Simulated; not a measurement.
RuW, 2 atoms in the cell. It takes space group P-6m2 (No. 187, hexagonal). The conventional cell has a = 2.767 Å, b = 2.767 Å, c = 4.462 Å, α = 90.00°, β = 90.00°, γ = 120.00°. W (site symmetry -6m2) is surrounded by 6 Ru at 2.74 Å and 6 W at 2.77 Å. Ru (site symmetry -6m2) has 6 W at 2.74 Å and 6 Ru at 2.77 Å as nearest neighbours. The cell comes from a database or a generator and needn't be the stable form of this composition.

```yaml
Program: an electronic-structure code
Task: relaxation of cell and atoms
Functional: PBEsol
Potentials_or_basis: built-in PAW
Cutoff: "420 eV (not typed: the program's choice for these potentials)"
k_mesh: 11 × 11 × 6
Occupations: fermi-dirac, width 0.05 eV
Spin: no spin polarisation
Target_pressure: 5 GPa
Target_pressure_GPa: 5
```

Potentials or basis: built-in PAW.

Run with:

```console
$ dft run input.yaml --threads 2 --pin off --max-ram 5632MiB --backend cpu --events-out ev --progress --plain --runs-dir out
```

Hardware: 2 threads of Intel(R) Xeon(R) 6975P-C (Granite Rapids), with other jobs on the host.

Problem. How long does it take, and how much memory?

Solution. It took 7.3 s on 2 threads of Intel(R) Xeon(R) 6975P-C (Granite Rapids), with other jobs on the host, peak memory 0.38 GiB. Counts: scf iterations 38, plane waves 573, k points 64, bands 19, ion steps 6.
